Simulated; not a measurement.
# GdMnO3: what a guessed cell relaxes into, part 2 of 4

Where does this trial cell of GdMnO3 go when cell and atoms are let free?

DFT PBE, scalar-relativistic, plane waves, PAW. The steps go on from the part before.

**3. A loose first relaxation**

File input.yaml:

```yaml
crystal:
  lattice:
    - [3.88113011, 0.0, 0.0]
    - [0.0, 3.88113011, 0.0]
    - [0.0, 0.0, 3.88113011]
  atoms:
    - { symbol: Gd, position: [0.5, 0.5, 0.5], spin: 7.0 }
    - { symbol: Mn, position: [0.0, 0.0, 0.0], spin: 4.0 }
    - { symbol: O, position: [0.0, 0.5, 0.0] }
    - { symbol: O, position: [0.5, 0.0, 0.0] }
    - { symbol: O, position: [0.0, 0.0, 0.5] }
basis:
  ecutwfc: 420
kpoints:
  mp_grid: { grid: [4, 4, 4] }
hamiltonian:
  xc: pbe
scf:
  occupations: { method: gaussian, width: 0.1 }
  lower_state_search: "off"
output:
  forces: true
  stress: true
  eigenvalues: true
  populations: true
magnetization:
  spin_polarized: true
relax:
  adjacent_minimum: "off"
  f_tol: 0.04
  max_steps: 70
  cell: { stress_tol: 0.4 }
```

Launch:

```
dft run input.yaml --threads 1 --pin off --max-ram 2048MiB --backend cpu --events-out ev --progress --plain --runs-dir out
```

Output:

```text
Warning: RAYON_NUM_THREADS=1 ignored (pool sized by the plan → 1); use --threads N
Gd: projections on atomic orbitals take those of the free atom [Kr 4d10] 4f7 5s2 5p6 5d1 6s2, of charge +0.00 (hamiltonian.pseudopotentials.projection_atoms); the dataset's partial waves leave at most 2.5e-4 of an orbital's norm unspanned inside its sphere
Engine: dft, aarch64-unknown-linux-gnu
Pseudopotentials: kind: paw
Pseudopotential: Gd, paw, valence charge 18, recommended cutoff 420 eV (normal), Gd.paw
Pseudopotential: Mn, paw, valence charge 15, recommended cutoff 420 eV (normal), Mn.paw
Pseudopotential: O, paw, valence charge 6, recommended cutoff 420 eV (normal), O.paw
Functional definition: PBE
  parameter kappa = 0.804
  parameter beta = 0.06672455060314922
  exchange = pbe_x(kappa = kappa, mu = beta*pi^2/3)
  correlation = pbe_c(beta = beta)
Crystal: 5 atoms, lattice volume = 58.462 Å³
Basis set: ecut = 420 eV, 1189 PW (Γ), exchange–correlation on 54×54×54 points (8 copies of the dense FFT grid, shifted against one another)
Bands: 38, of which v1, the nominal top of the filled ones, is band 26 counted from 1 (25 counted from 0)
Symmetry: 48 space group operations
Space group: Pm-3m (ITA 221), of the structure as read, at distance tolerance 3.9e-5 Å
Magnetic group: BNS 221.92 (UNI 1594), of the structure as read, at distance tolerance 3.9e-5 Å
k-points: 10 of 64
Non-local potential: Gd, projectors of the file, l = 0: 3, l = 1: 2, l = 2: 2, l = 3: 3
Non-local potential: Mn, projectors of the file, l = 0: 3, l = 1: 2, l = 2: 3, l = 3: 1
Non-local potential: O, projectors of the file, l = 0: 2, l = 1: 2, l = 2: 1
PAW form: soft (Blöchl's): semilocal exchange-correlation on the pseudo side does not see the compensation charge
PAW one-centre angular grid: Gd, 590 points (default); XC on 64 Gauss nodes
PAW one-centre angular grid: Mn, 590 points (default); XC on 64 Gauss nodes
PAW one-centre angular grid: O, 110 points (default); XC on 64 Gauss nodes
Initial density: superposition of atomic densities (chi_scale 0.1, normalization cell, long waves kept (reshape's long-wave potential 0.00 eV rms))
Starting moments: Σ|m| = 11 μB on 2 of 5 sites
Initial wavefunctions: pseudopotential atomic-orbital guess
Functional: x = pbe(κ = 0.804, μ = 0.2195149727645171), c = pbe(β = 0.06672455060314922)
SCF iter   1: F=—  HF=-14941.624308 eV  |F-HF|=—  |Δ(HF+E_count)|=         —  Δρ=5.89e-1 (↑2.77e-1 ↓5.89e-1)  dr2=4.53e2  dr2_m=2.65e1  M=2.251 μB ∫|m|=3.189 μB  β_m=0.30  ethr=3.10e-3  ⟨swp⟩=5.3  Hψ=2496  notcnv=0
preconditioner: auto → Kerker (q_TF=auto, 2.667 Å⁻¹)  [metal: Δε(μ)=0.023 eV  Ē_g=11.301 eV  σ=0.100 eV  W_gap=0.13  n_scr=18 (ndim 8)  ℏωp=31.1 eV  f_vac=0.000  D(μ)=5.67/eV (n_scr^D=80)]
spin=Collinear: Kerker preconditioning applied to the charge; magnetization (m = ρ↑ − ρ↓) channel mixes plain (no charge-response kernel on spin).
SCF iter   2: F=—  HF=-15059.365871 eV  |F-HF|=—  |Δ(HF+E_count)|=    1.18e2  Δρ=6.75e-1 (↑6.75e-1 ↓5.84e-1)  dr2=9.21e2  dr2_m=2.63e1  M=0.630 μB ∫|m|=0.910 μB  β_m=0.30  ethr=3.10e-3  ⟨swp⟩=8.0  Hψ=2340  notcnv=0  defer=80
preconditioner: auto → Resta (q_TF=auto, 2.667 Å⁻¹)  ε∞=3.8  [insulator: Δε(μ)=0.152 eV  Ē_g=18.463 eV  σ=0.100 eV  W_gap=0.66  n_scr=18 (ndim 8)  ℏωp=31.1 eV  f_vac=0.000  D(μ)=2.00/eV (n_scr^D=18)  ε∞_Penn≈3.8]
spin=Collinear: Resta preconditioning applied to the charge; magnetization (m = ρ↑ − ρ↓) channel mixes plain (no charge-response kernel on spin).
SCF iter   3: F=—  HF=-14944.076915 eV  |F-HF|=—  |Δ(HF+E_count)|=    1.15e2  Δρ=3.70e-1 (↑2.16e-1 ↓3.70e-1)  dr2=2.22e2  dr2_m=3.95e0  M=5.293 μB ∫|m|=5.300 μB  β_m=0.30  ethr=3.10e-3  ⟨swp⟩=4.8  Hψ=2236  notcnv=0  defer=57
SCF iter   4: F=—  HF=-14943.575040 eV  |F-HF|=—  |Δ(HF+E_count)|=   5.02e-1  Δρ=3.94e-1 (↑3.94e-1 ↓2.10e-1)  dr2=2.53e2  dr2_m=5.90e0  M=3.000 μB ∫|m|=3.407 μB  β_m=0.30  ethr=3.10e-3  ⟨swp⟩=4.0  Hψ=2122  notcnv=0  defer=51
SCF iter   5: F=—  HF=-14935.496507 eV  |F-HF|=—  |Δ(HF+E_count)|=    8.08e0  Δρ=3.13e-1 (↑2.31e-1 ↓3.13e-1)  dr2=5.49e0  dr2_m=3.89e1  M=9.428 μB ∫|m|=9.495 μB  β_m=1.00  ethr=3.10e-3  ⟨swp⟩=4.0  Hψ=1750  notcnv=0  defer=97
SCF iter   6: F=—  HF=-14931.540556 eV  |F-HF|=—  |Δ(HF+E_count)|=    3.96e0  Δρ=9.51e-2 (↑9.51e-2 ↓7.38e-2)  dr2=1.36e1  dr2_m=6.44e-1  M=10.186 μB ∫|m|=10.225 μB  β_m=1.00  ethr=3.10e-3  ⟨swp⟩=3.9  Hψ=1938  notcnv=0  defer=72
SCF iter   7: F=—  HF=-14933.524558 eV  |F-HF|=—  |Δ(HF+E_count)|=    1.98e0  Δρ=4.12e-2 (↑4.12e-2 ↓1.69e-2)  dr2=9.98e-1  dr2_m=3.34e-1  M=10.186 μB ∫|m|=10.248 μB  β_m=0.30  ethr=3.10e-3  ⟨swp⟩=3.0  Hψ=1653  notcnv=0  defer=73
Mixer restart at iter 7: flushing history
spin-set hold released at iteration 7 (site moments contracting): the magnetisation degrees of freedom join the quasi-Newton model from the next iteration; the mixer history was flushed
SCF iter   8: F=—  HF=-14935.970030 eV  |F-HF|=—  |Δ(HF+E_count)|=    2.45e0  Δρ=4.41e-2 (↑1.47e-2 ↓4.41e-2)  dr2=6.35e-1  dr2_m=4.35e-1  M=9.891 μB ∫|m|=9.966 μB  β_m=0.48  ethr=1.96e-3  ⟨swp⟩=2.7  Hψ=1259  notcnv=0  defer=55
SCF iter   9: F=—  HF=-14939.610447 eV  |F-HF|=—  |Δ(HF+E_count)|=    3.64e0  Δρ=6.36e-2 (↑6.36e-2 ↓5.44e-2)  dr2=7.60e0  dr2_m=1.54e-1  M=10.375 μB ∫|m|=10.448 μB  β_m=0.40  ethr=1.25e-3  ⟨swp⟩=3.8  Hψ=1771  notcnv=0  defer=44
SCF iter  10: F=—  HF=-14938.550810 eV  |F-HF|=—  |Δ(HF+E_count)|=    1.06e0  Δρ=3.65e-2 (↑2.42e-2 ↓3.65e-2)  dr2=1.86e0  dr2_m=1.61e-1  M=10.375 μB ∫|m|=10.462 μB  β_m=0.41  ethr=1.25e-3  ⟨swp⟩=3.0  Hψ=1741  notcnv=0  defer=50
SCF iter  11: F=—  HF=-14938.358000 eV  |F-HF|=—  |Δ(HF+E_count)|=   1.93e-1  Δρ=3.03e-2 (↑2.00e-2 ↓3.03e-2)  dr2=1.19e0  dr2_m=1.29e-1  M=10.375 μB ∫|m|=10.469 μB  β_m=0.64  ethr=1.25e-3  ⟨swp⟩=2.5  Hψ=1235  notcnv=0  defer=55
SCF iter  12: F=—  HF=-14938.206121 eV  |F-HF|=—  |Δ(HF+E_count)|=   1.52e-1  Δρ=1.56e-2 (↑1.08e-2 ↓1.56e-2)  dr2=2.62e-1  dr2_m=4.87e-2  M=10.375 μB ∫|m|=10.478 μB  β_m=0.82  ethr=1.25e-3  ⟨swp⟩=2.6  Hψ=1071  notcnv=0  defer=55
SCF iter  13: F=—  HF=-14938.286571 eV  |F-HF|=—  |Δ(HF+E_count)|=   8.04e-2  Δρ=3.66e-2 (↑1.28e-2 ↓3.66e-2)  dr2=1.31e0  dr2_m=1.66e-1  M=10.166 μB ∫|m|=10.304 μB  β_m=0.91  ethr=5.14e-4  ⟨swp⟩=2.8  Hψ=1491  notcnv=0  defer=53  recentre
SCF iter  14: F=—  HF=-14938.184551 eV  |F-HF|=—  |Δ(HF+E_count)|=   1.02e-1  Δρ=4.63e-3 (↑2.06e-3 ↓4.63e-3)  dr2=2.18e-2  dr2_m=2.96e-3  M=10.337 μB ∫|m|=10.466 μB  β_m=0.88  ethr=5.14e-4  ⟨swp⟩=2.1  Hψ=1036  notcnv=0  defer=54
SCF iter  15: F=—  HF=-14938.182864 eV  |F-HF|=—  |Δ(HF+E_count)|=   1.69e-3  Δρ=7.88e-4 (↑3.37e-4 ↓7.88e-4)  dr2=4.65e-4  dr2_m=9.25e-5  M=10.364 μB ∫|m|=10.489 μB  β_m=0.89  ethr=4.27e-5  ⟨swp⟩=1.1  Hψ=732  notcnv=0  defer=54
SCF iter  16: F=—  HF=-14938.182919 eV  |F-HF|=—  |Δ(HF+E_count)|=   5.52e-5  Δρ=1.09e-3 (↑2.41e-4 ↓1.09e-3)  dr2=1.03e-3  dr2_m=1.47e-4  M=10.372 μB ∫|m|=10.497 μB  β_m=0.89  ethr=9.12e-7  ⟨swp⟩=2.0  Hψ=1178  notcnv=0  defer=54
SCF iter  17: F=—  HF=-14938.182828 eV  |F-HF|=—  |Δ(HF+E_count)|=   9.06e-5  Δρ=4.36e-4 (↑1.56e-4 ↓4.36e-4)  dr2=1.92e-4  dr2_m=2.25e-5  M=10.370 μB ∫|m|=10.495 μB  β_m=0.83  ethr=9.12e-7  ⟨swp⟩=1.1  Hψ=709  notcnv=0  defer=54
SCF iter  18: F=—  HF=-14938.182809 eV  |F-HF|=—  |Δ(HF+E_count)|=   1.91e-5  Δρ=1.94e-4 (↑8.60e-5 ↓1.94e-4)  dr2=3.74e-5  dr2_m=5.18e-6  M=10.369 μB ∫|m|=10.494 μB  β_m=0.92  ethr=3.76e-7  ⟨swp⟩=1.1  Hψ=709  notcnv=0  defer=54
SCF iter  19: F=—  HF=-14938.182639 eV  |F-HF|=—  |Δ(HF+E_count)|=   1.70e-4  Δρ=1.25e-4 (↑5.99e-5 ↓1.25e-4)  dr2=1.64e-5  dr2_m=2.26e-6  M=10.368 μB ∫|m|=10.493 μB  β_m=0.65  ethr=7.34e-8  ⟨swp⟩=2.3  Hψ=1200  notcnv=0  defer=54
SCF iter  20: F=—  HF=-14938.182638 eV  |F-HF|=—  |Δ(HF+E_count)|=   1.71e-6  Δρ=2.90e-5 (↑1.41e-5 ↓2.90e-5)  dr2=8.85e-7  dr2_m=1.18e-7  M=10.369 μB ∫|m|=10.493 μB  β_m=0.82  ethr=3.22e-8  ⟨swp⟩=1.0  Hψ=706  notcnv=0  defer=54
SCF iter  21: F=—  HF=-14938.182638 eV  |F-HF|=—  |Δ(HF+E_count)|=   4.27e-8  Δρ=1.17e-5 (↑9.97e-6 ↓1.17e-5)  dr2=2.18e-7  dr2_m=3.55e-9  M=10.369 μB ∫|m|=10.494 μB  β_m=0.63  ethr=1.73e-9  ⟨swp⟩=1.8  Hψ=829  notcnv=0  defer=54
SCF iter  22: F=-14938.182638 eV  HF=-14938.182638 eV  |F-HF|=7.77e-9  |Δ(HF+E_count)|=   5.34e-8  Δρ=3.86e-6 (↑3.86e-6 ↓2.40e-6)  dr2=6.09e-9  dr2_m=1.52e-9  M=10.369 μB ∫|m|=10.493 μB  ethr=1.96e-10  ⟨swp⟩=10.9  Hψ=3458  notcnv=0
SCF 1 converged in 22 iterations: F = -14938.182638 eV  dr2 = 6.09e-9
relax step   1: F+E_penalty+E_count = -14938.18263758 eV  Δ(F+E_penalty+E_count) = +0.000e0 eV  max|allowed force component| = 6.626e-30 eV/Å  Δτ_max = 0.0000 Å  P = -6.232 GPa  Ω = 58.462 Å³  (22 SCF iters, dr2 threshold 1.00e-7 eV, accepted)
[... 21 lines left out ...]
relax step   2: F+E_penalty+E_count = -14938.23034203 eV  Δ(F+E_penalty+E_count) = -4.770e-2 eV  max|allowed force component| = 5.854e-30 eV/Å  Δτ_max = 0.0000 Å  P = -1.327 GPa  Ω = 56.775 Å³  energy of the carried Pulay correction = +7.411e-3 eV  (10 SCF iters, dr2 threshold 5.00e-7 eV, accepted)
[... 13 lines left out ...]
relax step   3: F+E_penalty+E_count = -14938.23407674 eV  Δ(F+E_penalty+E_count) = -3.735e-3 eV  max|allowed force component| = 3.550e-30 eV/Å  Δτ_max = 0.0000 Å  P = +0.048 GPa  Ω = 56.335 Å³  energy of the carried Pulay correction = +9.380e-3 eV  (8 SCF iters, dr2 threshold 5.00e-7 eV, accepted)
[... 13 lines left out ...]
relax step   4: F+E_penalty+E_count = -14938.22723068 eV  Δ(F+E_penalty+E_count) = +6.846e-3 eV  max|allowed force component| = 1.683e-30 eV/Å  Δτ_max = 0.0000 Å  P = -0.200 GPa  Ω = 56.335 Å³  stress off target by 2.00e-1 GPa  SCF on the basis re-selected at this cell (its energy is not comparable with the rows above)  (8 SCF iters)
basis re-selected at this cell: Δ(F+E_penalty+E_count) = +6.846e-3 eV, ΔP = -0.248 GPa vs the last step (what re-selecting the basis moved, of the pressure what is left beyond the Pulay correction that the steps carried, after the strain that the cell walked since its last selection, with what the two solves' SCF thresholds leave and, on support functions, any second-order correction that the steps lacked; it is no measure of the basis error at this ecutwfc). This SCF's stress stands 2.00e-1 GPa from its target on what of the cell is left free (relax.cell.stress_tol is 4.00e-1 GPa) and its largest allowed force component is 1.68e-30 eV/Å (relax.f_tol is 4.00e-2 eV/Å): within both
SCF converged after 8 iterations
Magnetization: 10.3194 μB (30.6597 up, 20.3403 down)
Absolute magnetization: 10.4392 μB (∫|ρ↑−ρ↓|, with the PAW one-centre terms)
Spin contamination: 0.0396 ħ² per cell (⟨S²⟩ above its minimum at these occupations)
Per-site moments (μB) at R_I (Å): [(6.77636453954033, 1.1181548205732779), (2.8221900219244542, 0.7906548560437919), (0.050246070463394694, 0.7906548560437919), (0.05024607046339418, 0.7906548560437919), (0.05024607046339516, 0.7906548560437919)]
Free energy (F): -14938.227231 eV
Harris-Foulkes:  -14938.227231 eV  (|F-HF|=1.78e-10)
Internal energy: -14938.209424 eV  (E = F + TS)
E sigma→0 (E₀):  -14938.218328 eV
Entropy (-TS):   -0.017806 eV (-3.561 meV/atom)
Fermi energy:    15.323301 eV
--- Per-component energies (eV) ---
  E_band       = -149.045481
  E_kinetic    = 1223.943915
  E_local      = -4526.076581  (includes V_loc(G=0)·N_el)
  E_nonlocal   = 685.242084
  E_hartree    = 1829.323974
  E_xc         = -567.147668
  E_vxc        = -679.606701  (∫ρ·V_xc dr)
  E_paw        = -8226.563443  (= ΣΔE_a)
  E_vpaw       = -511.203325  (= ΣTr[D̂ρ^β])
  E_aug_tail   = 0.007271  (compensation charges beyond the density's cutoff)
  E_ewald      = -5356.938978
  E_smearing   = -0.017806  (= −TS)
  E_closure    = -0.000000  (closes the sum)
  Σ components = -14938.227231   (vs F -14938.227231, Δ=0.00e0)
--- Forces (eV/Å), atoms counted from 1 ---
  atom   1  Gd     0.00000000     0.00000000    -0.00000000
  atom   2  Mn     0.00000000     0.00000000     0.00000000
  atom   3  O     -0.00000000     0.00000000     0.00000000
  atom   4  O      0.00000000    -0.00000000    -0.00000000
  atom   5  O     -0.00000000     0.00000000     0.00000000
  max |Σ_I F_I| component: 2.37e-30 eV/Å
--- Stress (GPa, compression-positive) ---
       -0.199937      -0.000000       0.000000
       -0.000000      -0.199937       0.000000
        0.000000       0.000000      -0.199937
  P = ⅓ Tr σ = -0.1999 GPa (-1.999 kbar)
--- Band table (eV; the first three rows and the last of 20) ---
  k-point 0 ↑: bands = ["-66.8352", "-35.5788", "-35.5788", "-35.5788", "-30.4334", "-7.8028", "-7.8028", "-7.8028", "-5.3168", "-3.7608", "-3.7608", "8.8694", "8.8694", "8.8694", "10.0832", "10.0832", "10.0832", "10.5652", "10.5652", "10.5652", "10.5918", "11.7989", "11.7989", "11.7989", "11.8093", "11.8093", "11.8093", "12.3018", "12.3018", "12.3018", "13.8106", "13.8106", "15.9131", "15.9131", "17.8269", "18.3932", "18.3932", "18.3932"]
[... 3 lines left out ...]
--- Relaxed structure (3 steps of the walk, 3 accepted, 1 SCFs on fresh bases) ---
  F+E_penalty+E_count = -14938.22723068 eV   max|allowed force component| = 1.683e-30 eV/Å   (the final SCF, on the basis selected at the relaxed cell)
  cell:  # Å, volume = 56.3351 Å³
    - [3.833478089909294, -2.0543253964603796e-33, -1.2839532962581572e-34]
    - [-2.0543253964603796e-33, 3.833478089909294, 0.0]
    - [-1.2839532962581572e-34, 0.0, 3.833478089909294]
  atoms:
    - { symbol: Gd, position: [0.5, 0.5, 0.5] }
    - { symbol: Mn, position: [1.0751631856075728e-35, 1.55071613310713e-37, -6.202864532370224e-37] }
    - { symbol: O, position: [-1.6540972086449872e-36, 0.5, 4.135243021555076e-37] }
    - { symbol: O, position: [0.5, 4.135243021586168e-37, 1.9642404352485333e-36] }
    - { symbol: O, position: [-1.6540972086402725e-36, 6.719769910060377e-37, 0.5] }
--- Löwdin populations: 5 sites ---
  site symbol       q [e]    m [muB]
     0     Gd     16.9469     6.8897
     1     Mn     13.7269     3.1673
     2      O      6.7230     0.0824
     3      O      6.7230     0.0824
     4      O      6.7230     0.0824
  spilling = 0.003083 (of n_electrons = 51.000000)
```

Run time: 28 s. Hardware: 1 thread of Arm Neoverse N1, shared host; peak memory 0.35 GiB.

Step by step:

| step | E - E(step 1) (eV/cell) | largest force component (eV/Å) | pressure (GPa) | volume (Å³) |
| --- | --- | --- | --- | --- |
| 1 | 0.0000 | 0.0000 | -6.23 | 58.46 |
| 2 | -0.0477 | 0.0000 | -1.33 | 56.78 |
| 3 | -0.0514 | 0.0000 | 0.05 | 56.34 |
| 4 | -0.0446 | 0.0000 | -0.20 | 56.34 |

Step 1 is the start. Step 4 repeats the geometry before it on a plane-wave basis chosen anew for that cell, so its energy need not be comparable with the rows above.

|  | before | after | change |
| --- | --- | --- | --- |
| a (Å) | 3.881 | 3.833 | -1.2 % |
| b (Å) | 3.881 | 3.833 | -1.2 % |
| c (Å) | 3.881 | 3.833 | -1.2 % |
| volume (Å³/atom) | 11.69 | 11.27 | -3.6 % |
| shortest distance (Å) | 1.941 | 1.917 | -1.2 % |
| space group (0.01 Å) | Pm-3m | Pm-3m | same |

Forces and stress were held to the start's 48 operations: a distortion of lower symmetry was not tested.

By site:

```csv
atom,moment in the atom's sphere (μB),Löwdin electrons
Gd1,6.78,16.95
Mn2,2.82,13.73
O3,0.05,6.72
O4,0.05,6.72
O5,0.05,6.72
```

The Löwdin counts miss 0.16 of the 51 electrons, which the atomic orbitals do not span, so they are no charges.

[end of part 2 of 4]
